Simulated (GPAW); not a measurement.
Write an ASE script for GPAW 26.7.0 that does the following.

| Property | Result |
| --- | --- |
| Task | single point |
| Functional | PBEsol |
| Potentials or basis | PAW data sets generated in the run's folder for this functional |
| Cutoff | 600 eV |
| Basis | pw |
| k mesh | 8 × 8 × 8 |
| Occupations | fermi-dirac, width 0.05 eV |
| Spin | collinear spin, antiferromagnetic start |
| Starting moments | [0.0, 3.0, -3.0, 3.0] μB |
| Maxiter | 150 |

Cr3As:

```
As Cr
1.0
     0.00000    2.88728    2.88728
     2.88728    0.00000    2.88728
     2.88728    2.88728    0.00000
As Cr
1 3
Direct
  0.00000 0.00000 0.00000
  0.50000 0.50000 0.50000
  0.75000 0.75000 0.75000
  0.25000 0.25000 0.25000
```

The cell comes from a database or a generator and needn't be the stable form of this composition.

These files were run (other wordings do the same):

run.py

```python
from ase import Atoms
from ase.dft.bandgap import bandgap
from ase.io import write
from ase.units import GPa
from gpaw import GPAW, PW, setup_paths

setup_paths.insert(0, '.')

atoms = Atoms(['As', 'Cr', 'Cr', 'Cr'],
              cell=[[0.0, 2.88728, 2.88728],
                    [2.88728, 0.0, 2.88728],
                    [2.88728, 2.88728, 0.0]],
              scaled_positions=[[0.0, 0.0, 0.0],
                                [0.5, 0.5, 0.5],
                                [0.75, 0.75, 0.75],
                                [0.25, 0.25, 0.25]],
              pbc=True)
atoms.set_initial_magnetic_moments([0.0, 3.0, -3.0, 3.0])

calc = GPAW(mode=PW(600),
            xc='PBEsol',
            kpts={'size': (8, 8, 8), 'gamma': True},
            occupations={'name': 'fermi-dirac', 'width': 0.05},
            nbands=27,
            convergence={'density': 1e-05, 'energy': 1e-05},
            maxiter=150,
            txt='gpaw.txt')
atoms.calc = calc
energy = atoms.get_potential_energy()
forces = atoms.get_forces()
stress = atoms.get_stress()
calc.write('gs.gpw')
write('result.traj', atoms)
print(f'Energy: {energy:.6f} eV')
print('Forces (eV/A):')
print(forces.round(4))
print('Stress (GPa):', (stress / GPa).round(3))
print('Moments:', calc.get_magnetic_moments().round(3))
print('Fermi level:', round(calc.get_fermi_level(), 4), 'eV')
print(f'Gap: {bandgap(calc)[0]:.4f} eV, direct: {bandgap(calc, direct=True)[0]:.4f} eV')
```

Potentials or basis: PAW data sets generated in the run's folder for this functional, pw.

Command:

```console
$ gpaw-setup -f PBEsol As Cr
$ OMP_NUM_THREADS=1 python run.py
```

Results of the run:

```
Pressure               : -1.4 GPa
Band gap on the k mesh : none (metal or under the smearing width)
Net moment             : -0.81 μB per cell
Site moments           : As +0.04; Cr +1.53, -1.14 μB
```

Wall time 2.9 min on 1 thread of Arm Neoverse V1 (shared host), peak memory 0.21 GiB.
